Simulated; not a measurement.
# BGe (quartet): PBE, BLYP, r2SCAN, B97M-V, PBE0, B3LYP, wB97M-V, B2PLYP over vertical spin and charge gaps, def2-QZVPP, part 2 of 3

Gaussian basis; def2-QZVPP, all electrons in the functionals, frozen cores in the correlation of double hybrids and RPA. Earlier steps stand in the parts before.

## Step 14: B97M-V, charge 0, quartet

in.yaml reads:

```yaml
crystal:
  periodic: [false, false, false]
  atoms:
    - {symbol: Ge, position_ang: [0.000000, 0.000000, 0.000000]}
    - {symbol: B, position_ang: [0.000000, 0.000000, 1.977400]}
basis:
  gaussian: {orbitals: "def2-QZVPP.json"}
magnetization: {spin_polarized: true, initial_magnetization: 3}
hamiltonian: {xc: {name: B97M-V}}
```

On the command line:

```
dft run in.yaml --threads 1 --pin off --events-out ev --progress --plain --max-ram 2393MiB
```

Log, cut to the lines that bear on the results:

```text
Functional definition: B97M-V
  name "B97M-V"
  cite "Mardirossian & Head-Gordon, J. Chem. Phys. 142, 074111 (2015) doi:10.1063/1.4907719"
  cite "Becke, J. Chem. Phys. 107, 8554 (1997) doi:10.1063/1.475007"
  cite "Vydrov & Van Voorhis, J. Chem. Phys. 133, 244103 (2010) doi:10.1063/1.3521275"
  # Of w^i u^j: cxij and so on, Table III.
[...]
  gx(w, u) = cx00 + cx01*u + cx02*u^2 + (cx10 + cx11*u)*w
[...]
  gos(w, u) = cos00 + cos01*u + cos03*u^3 + cos10*w + cos32*w^3*u^2
[...]
      + integral(e_c_pw_mod_opposite_spin*gos(b97_w_opposite, b97_u_opposite)) + vv10(b, c)
694 factors; their error is unknown
[...]
mean field -57180.79061684 eV, -2101.3552966370 hartree, gradient 3.2e-5 eV, S^2 3.753951; 0 other end points of the search recorded, 0 dependent functions left out
reference -57180.79066754 eV, -2101.3552985002 hartree; 20, 17 occupied and 126, 129 virtual orbitals, 694 factors
Total energy: -57180.79066754 eV, -2101.3552985002 hartree
```

It took 14 s on 1 thread of Arm Neoverse V1, shared host.

From the report: ⟨S²⟩ of the determinant 3.754 (pure quartet: 3.75).

## Step 15: B97M-V, charge 0, sextet

Edit in.yaml of step 14 so:

```diff
@@ -7,3 +7,3 @@
   gaussian: {orbitals: "def2-QZVPP.json"}
-magnetization: {spin_polarized: true, initial_magnetization: 3}
+magnetization: {spin_polarized: true, initial_magnetization: 5}
 hamiltonian: {xc: {name: B97M-V}}
```

The command is unchanged.

Log, cut to the lines that bear on the results:

```text
Functional definition: B97M-V
  name "B97M-V"
  cite "Mardirossian & Head-Gordon, J. Chem. Phys. 142, 074111 (2015) doi:10.1063/1.4907719"
  cite "Becke, J. Chem. Phys. 107, 8554 (1997) doi:10.1063/1.475007"
  cite "Vydrov & Van Voorhis, J. Chem. Phys. 133, 244103 (2010) doi:10.1063/1.3521275"
  # Of w^i u^j: cxij and so on, Table III.
[...]
  gx(w, u) = cx00 + cx01*u + cx02*u^2 + (cx10 + cx11*u)*w
[...]
  gos(w, u) = cos00 + cos01*u + cos03*u^3 + cos10*w + cos32*w^3*u^2
[...]
      + integral(e_c_pw_mod_opposite_spin*gos(b97_w_opposite, b97_u_opposite)) + vv10(b, c)
694 factors; their error is unknown
[...]
mean field -57176.48982613 eV, -2101.1972454934 hartree, gradient 4.0e-5 eV, S^2 8.753316; 1 other end points of the search recorded, 0 dependent functions left out
reference -57176.48987724 eV, -2101.1972473718 hartree; 21, 16 occupied and 125, 130 virtual orbitals, 694 factors
Total energy: -57176.48987724 eV, -2101.1972473718 hartree
```

Run time: 19 s. Hardware: 1 thread of Arm Neoverse V1, shared host; peak memory 0.27 GiB.

From the report: ⟨S²⟩ of the determinant 8.753 (pure sextet: 8.75).

From charge 0, quartet: +4.301 eV.

## Step 16: B97M-V, charge 1, triplet

Edit in.yaml of step 15 so:

```diff
@@ -7,3 +7,4 @@
   gaussian: {orbitals: "def2-QZVPP.json"}
-magnetization: {spin_polarized: true, initial_magnetization: 5}
+total_charge: 1
+magnetization: {spin_polarized: true, initial_magnetization: 2}
 hamiltonian: {xc: {name: B97M-V}}
```

Launched as before.

Log, cut to the lines that bear on the results:

```text
Functional definition: B97M-V
  name "B97M-V"
  cite "Mardirossian & Head-Gordon, J. Chem. Phys. 142, 074111 (2015) doi:10.1063/1.4907719"
  cite "Becke, J. Chem. Phys. 107, 8554 (1997) doi:10.1063/1.475007"
  cite "Vydrov & Van Voorhis, J. Chem. Phys. 133, 244103 (2010) doi:10.1063/1.3521275"
  # Of w^i u^j: cxij and so on, Table III.
[...]
  gx(w, u) = cx00 + cx01*u + cx02*u^2 + (cx10 + cx11*u)*w
[...]
  gos(w, u) = cos00 + cos01*u + cos03*u^3 + cos10*w + cos32*w^3*u^2
[...]
      + integral(e_c_pw_mod_opposite_spin*gos(b97_w_opposite, b97_u_opposite)) + vv10(b, c)
694 factors; their error is unknown
[...]
mean field -57172.03701498 eV, -2101.0336077019 hartree, gradient 2.1e-6 eV, S^2 2.033282; 10 other end points of the search recorded, 0 dependent functions left out
reference -57172.03707357 eV, -2101.0336098552 hartree; 19, 17 occupied and 127, 129 virtual orbitals, 694 factors
Total energy: -57172.03707357 eV, -2101.0336098552 hartree
```

Run time: 2 min. Hardware: 1 thread of Arm Neoverse V1, shared host; peak memory 0.32 GiB.

From the report: ⟨S²⟩ of the determinant 2.033 (pure triplet: 2.00).

From charge 0, quartet: +8.754 eV.

## Step 17: B97M-V, charge 1, quintet

Edit in.yaml of step 16 so:

```diff
@@ -8,3 +8,3 @@
 total_charge: 1
-magnetization: {spin_polarized: true, initial_magnetization: 2}
+magnetization: {spin_polarized: true, initial_magnetization: 4}
 hamiltonian: {xc: {name: B97M-V}}
```

Same command.

Log, cut to the lines that bear on the results:

```text
Functional definition: B97M-V
  name "B97M-V"
  cite "Mardirossian & Head-Gordon, J. Chem. Phys. 142, 074111 (2015) doi:10.1063/1.4907719"
  cite "Becke, J. Chem. Phys. 107, 8554 (1997) doi:10.1063/1.475007"
  cite "Vydrov & Van Voorhis, J. Chem. Phys. 133, 244103 (2010) doi:10.1063/1.3521275"
  # Of w^i u^j: cxij and so on, Table III.
[...]
  gx(w, u) = cx00 + cx01*u + cx02*u^2 + (cx10 + cx11*u)*w
[...]
  gos(w, u) = cos00 + cos01*u + cos03*u^3 + cos10*w + cos32*w^3*u^2
[...]
      + integral(e_c_pw_mod_opposite_spin*gos(b97_w_opposite, b97_u_opposite)) + vv10(b, c)
694 factors; their error is unknown
[...]
mean field -57170.32345970 eV, -2100.9706357070 hartree, gradient 7.8e-5 eV, S^2 6.002609; 0 other end points of the search recorded, 0 dependent functions left out
reference -57170.32352185 eV, -2100.9706379907 hartree; 20, 16 occupied and 126, 130 virtual orbitals, 694 factors
Total energy: -57170.32352185 eV, -2100.9706379907 hartree
```

Wall time 13 s (1 thread of Arm Neoverse V1, shared host).

From the report: ⟨S²⟩ of the determinant 6.003 (pure quintet: 6.00).

From charge 0, quartet: +10.467 eV.

## Step 18: PBE0, charge 0, quartet

in.yaml reads:

```yaml
crystal:
  periodic: [false, false, false]
  atoms:
    - {symbol: Ge, position_ang: [0.000000, 0.000000, 0.000000]}
    - {symbol: B, position_ang: [0.000000, 0.000000, 1.977400]}
basis:
  gaussian: {orbitals: "def2-QZVPP.json"}
magnetization: {spin_polarized: true, initial_magnetization: 3}
hamiltonian: {xc: {name: PBE0}}
output: {orbitals: {seedname: orbitals}}
```

Same command.

Log, cut to the lines that bear on the results:

```text
Functional definition: PBE0
  name "PBE0"
  cite "Adamo & Barone, J. Chem. Phys. 110, 6158 (1999) doi:10.1063/1.478522"
  cite "Perdew, Burke & Ernzerhof, Phys. Rev. Lett. 77, 3865 (1996) doi:10.1103/PhysRevLett.77.3865"
  parent pbe
[...]
741 factors; their error is unknown
[...]
mean field -57183.09062031 eV, -2101.4398202053 hartree, gradient 4.5e-5 eV, S^2 3.752264; 0 other end points of the search recorded, 0 dependent functions left out
reference -57183.09064809 eV, -2101.4398212262 hartree; 20, 17 occupied and 126, 129 virtual orbitals, 741 factors
Total energy: -57183.09064809 eV, -2101.4398212262 hartree
```

Wall time 4.7 s (1 thread of Arm Neoverse V1, shared host); peak memory 0.26 GiB.

From the report: ⟨S²⟩ of the determinant 3.752 (pure quartet: 3.75).

## Step 19: PBE0, charge 0, sextet

Edit in.yaml of step 18 so:

```diff
@@ -7,3 +7,3 @@
   gaussian: {orbitals: "def2-QZVPP.json"}
-magnetization: {spin_polarized: true, initial_magnetization: 3}
+magnetization: {spin_polarized: true, initial_magnetization: 5}
 hamiltonian: {xc: {name: PBE0}}
```

Same command.

Log, cut to the lines that bear on the results:

```text
Functional definition: PBE0
  name "PBE0"
  cite "Adamo & Barone, J. Chem. Phys. 110, 6158 (1999) doi:10.1063/1.478522"
  cite "Perdew, Burke & Ernzerhof, Phys. Rev. Lett. 77, 3865 (1996) doi:10.1103/PhysRevLett.77.3865"
  parent pbe
[...]
741 factors; their error is unknown
[...]
mean field -57179.11975666 eV, -2101.2938936578 hartree, gradient 3.0e-5 eV, S^2 8.752637; 1 other end points of the search recorded, 0 dependent functions left out
reference -57179.11978484 eV, -2101.2938946935 hartree; 21, 16 occupied and 125, 130 virtual orbitals, 741 factors
Total energy: -57179.11978484 eV, -2101.2938946935 hartree
```

Run time: 7 s. Hardware: 1 thread of Arm Neoverse V1, shared host; peak memory 0.26 GiB.

From the report: ⟨S²⟩ of the determinant 8.753 (pure sextet: 8.75).

From charge 0, quartet: +3.971 eV.

## Step 20: PBE0, charge 1, triplet

Edit in.yaml of step 19 so:

```diff
@@ -7,3 +7,4 @@
   gaussian: {orbitals: "def2-QZVPP.json"}
-magnetization: {spin_polarized: true, initial_magnetization: 5}
+total_charge: 1
+magnetization: {spin_polarized: true, initial_magnetization: 2}
 hamiltonian: {xc: {name: PBE0}}
```

Launched as before.

Log, cut to the lines that bear on the results:

```text
Functional definition: PBE0
  name "PBE0"
  cite "Adamo & Barone, J. Chem. Phys. 110, 6158 (1999) doi:10.1063/1.478522"
  cite "Perdew, Burke & Ernzerhof, Phys. Rev. Lett. 77, 3865 (1996) doi:10.1103/PhysRevLett.77.3865"
  parent pbe
[...]
741 factors; their error is unknown
[...]
mean field -57174.22707310 eV, -2101.1140908535 hartree, gradient 8.8e-6 eV, S^2 2.061915; 7 other end points of the search recorded, 0 dependent functions left out
reference -57174.22710382 eV, -2101.1140919825 hartree; 19, 17 occupied and 127, 129 virtual orbitals, 741 factors
Total energy: -57174.22710382 eV, -2101.1140919825 hartree
```

It took 26 s on 1 thread of Arm Neoverse V1, shared host; peak memory 0.37 GiB.

From the report: ⟨S²⟩ of the determinant 2.062 (pure triplet: 2.00).

From charge 0, quartet: +8.864 eV.

## Step 21: PBE0, charge 1, quintet

Edit in.yaml of step 20 so:

```diff
@@ -8,3 +8,3 @@
 total_charge: 1
-magnetization: {spin_polarized: true, initial_magnetization: 2}
+magnetization: {spin_polarized: true, initial_magnetization: 4}
 hamiltonian: {xc: {name: PBE0}}
```

Same command.

Log, cut to the lines that bear on the results:

```text
Functional definition: PBE0
  name "PBE0"
  cite "Adamo & Barone, J. Chem. Phys. 110, 6158 (1999) doi:10.1063/1.478522"
  cite "Perdew, Burke & Ernzerhof, Phys. Rev. Lett. 77, 3865 (1996) doi:10.1103/PhysRevLett.77.3865"
  parent pbe
[...]
741 factors; their error is unknown
[...]
mean field -57172.70731151 eV, -2101.0582406451 hartree, gradient 3.4e-5 eV, S^2 6.002243; 0 other end points of the search recorded, 0 dependent functions left out
reference -57172.70734497 eV, -2101.0582418746 hartree; 20, 16 occupied and 126, 130 virtual orbitals, 741 factors
Total energy: -57172.70734497 eV, -2101.0582418746 hartree
```

Run time: 4.4 s. Hardware: 1 thread of Arm Neoverse V1, shared host; peak memory 0.25 GiB.

From the report: ⟨S²⟩ of the determinant 6.002 (pure quintet: 6.00).

From charge 0, quartet: +10.383 eV.

## Step 22: B3LYP, charge 0, quartet

in.yaml reads:

```yaml
crystal:
  periodic: [false, false, false]
  atoms:
    - {symbol: Ge, position_ang: [0.000000, 0.000000, 0.000000]}
    - {symbol: B, position_ang: [0.000000, 0.000000, 1.977400]}
basis:
  gaussian: {orbitals: "def2-QZVPP.json"}
magnetization: {spin_polarized: true, initial_magnetization: 3}
hamiltonian: {xc: {name: B3LYP}}
```

The command is unchanged.

Log, cut to the lines that bear on the results:

```text
Functional definition: B3LYP
  name "B3LYP"
  cite "Stephens, Devlin, Chabalowski & Frisch, J. Phys. Chem. 98, 11623 (1994) doi:10.1021/j100096a001"
  cite "Becke, Phys. Rev. A 38, 3098 (1988) doi:10.1103/PhysRevA.38.3098"
  cite "Lee, Yang & Parr, Phys. Rev. B 37, 785 (1988) doi:10.1103/PhysRevB.37.785"
  cite "Vosko, Wilk & Nusair, Can. J. Phys. 58, 1200 (1980) doi:10.1139/p80-159"
[...]
741 factors; their error is unknown
[...]
mean field -57192.58018287 eV, -2101.7885551974 hartree, gradient 5.9e-5 eV, S^2 3.752181; 0 other end points of the search recorded, 0 dependent functions left out
reference -57192.58036421 eV, -2101.7885618614 hartree; 20, 17 occupied and 126, 129 virtual orbitals, 741 factors
Total energy: -57192.58036421 eV, -2101.7885618614 hartree
```

Wall time 5.5 s (1 thread of Arm Neoverse V1, shared host); peak memory 0.26 GiB.

From the report: ⟨S²⟩ of the determinant 3.752 (pure quartet: 3.75).

## Step 23: B3LYP, charge 0, sextet

Edit in.yaml of step 22 so:

```diff
@@ -7,3 +7,3 @@
   gaussian: {orbitals: "def2-QZVPP.json"}
-magnetization: {spin_polarized: true, initial_magnetization: 3}
+magnetization: {spin_polarized: true, initial_magnetization: 5}
 hamiltonian: {xc: {name: B3LYP}}
```

Same command.

Log, cut to the lines that bear on the results:

```text
Functional definition: B3LYP
  name "B3LYP"
  cite "Stephens, Devlin, Chabalowski & Frisch, J. Phys. Chem. 98, 11623 (1994) doi:10.1021/j100096a001"
  cite "Becke, Phys. Rev. A 38, 3098 (1988) doi:10.1103/PhysRevA.38.3098"
  cite "Lee, Yang & Parr, Phys. Rev. B 37, 785 (1988) doi:10.1103/PhysRevB.37.785"
  cite "Vosko, Wilk & Nusair, Can. J. Phys. 58, 1200 (1980) doi:10.1139/p80-159"
[...]
741 factors; their error is unknown
[...]
mean field -57188.20066482 eV, -2101.6276108773 hartree, gradient 7.9e-5 eV, S^2 8.752234; 1 other end points of the search recorded, 0 dependent functions left out
reference -57188.20084443 eV, -2101.6276174778 hartree; 21, 16 occupied and 125, 130 virtual orbitals, 741 factors
Total energy: -57188.20084443 eV, -2101.6276174778 hartree
```

Wall time 7.5 s (1 thread of Arm Neoverse V1, shared host); peak memory 0.26 GiB.

From the report: ⟨S²⟩ of the determinant 8.752 (pure sextet: 8.75).

From charge 0, quartet: +4.380 eV.

## Step 24: B3LYP, charge 1, triplet

Edit in.yaml of step 23 so:

```diff
@@ -7,3 +7,4 @@
   gaussian: {orbitals: "def2-QZVPP.json"}
-magnetization: {spin_polarized: true, initial_magnetization: 5}
+total_charge: 1
+magnetization: {spin_polarized: true, initial_magnetization: 2}
 hamiltonian: {xc: {name: B3LYP}}
```

Launched as before.

Log, cut to the lines that bear on the results:

```text
Functional definition: B3LYP
  name "B3LYP"
  cite "Stephens, Devlin, Chabalowski & Frisch, J. Phys. Chem. 98, 11623 (1994) doi:10.1021/j100096a001"
  cite "Becke, Phys. Rev. A 38, 3098 (1988) doi:10.1103/PhysRevA.38.3098"
  cite "Lee, Yang & Parr, Phys. Rev. B 37, 785 (1988) doi:10.1103/PhysRevB.37.785"
  cite "Vosko, Wilk & Nusair, Can. J. Phys. 58, 1200 (1980) doi:10.1139/p80-159"
[...]
741 factors; their error is unknown
[...]
mean field -57183.80400683 eV, -2101.4660366765 hartree, gradient 7.6e-6 eV, S^2 2.028674; 9 other end points of the search recorded, 0 dependent functions left out
reference -57183.80420037 eV, -2101.4660437891 hartree; 19, 17 occupied and 127, 129 virtual orbitals, 741 factors
Total energy: -57183.80420037 eV, -2101.4660437891 hartree
```

It took 42 s on 1 thread of Arm Neoverse V1, shared host; peak memory 0.35 GiB.

From the report: ⟨S²⟩ of the determinant 2.029 (pure triplet: 2.00).

From charge 0, quartet: +8.776 eV.

(Part 2 of 3 ends here.)
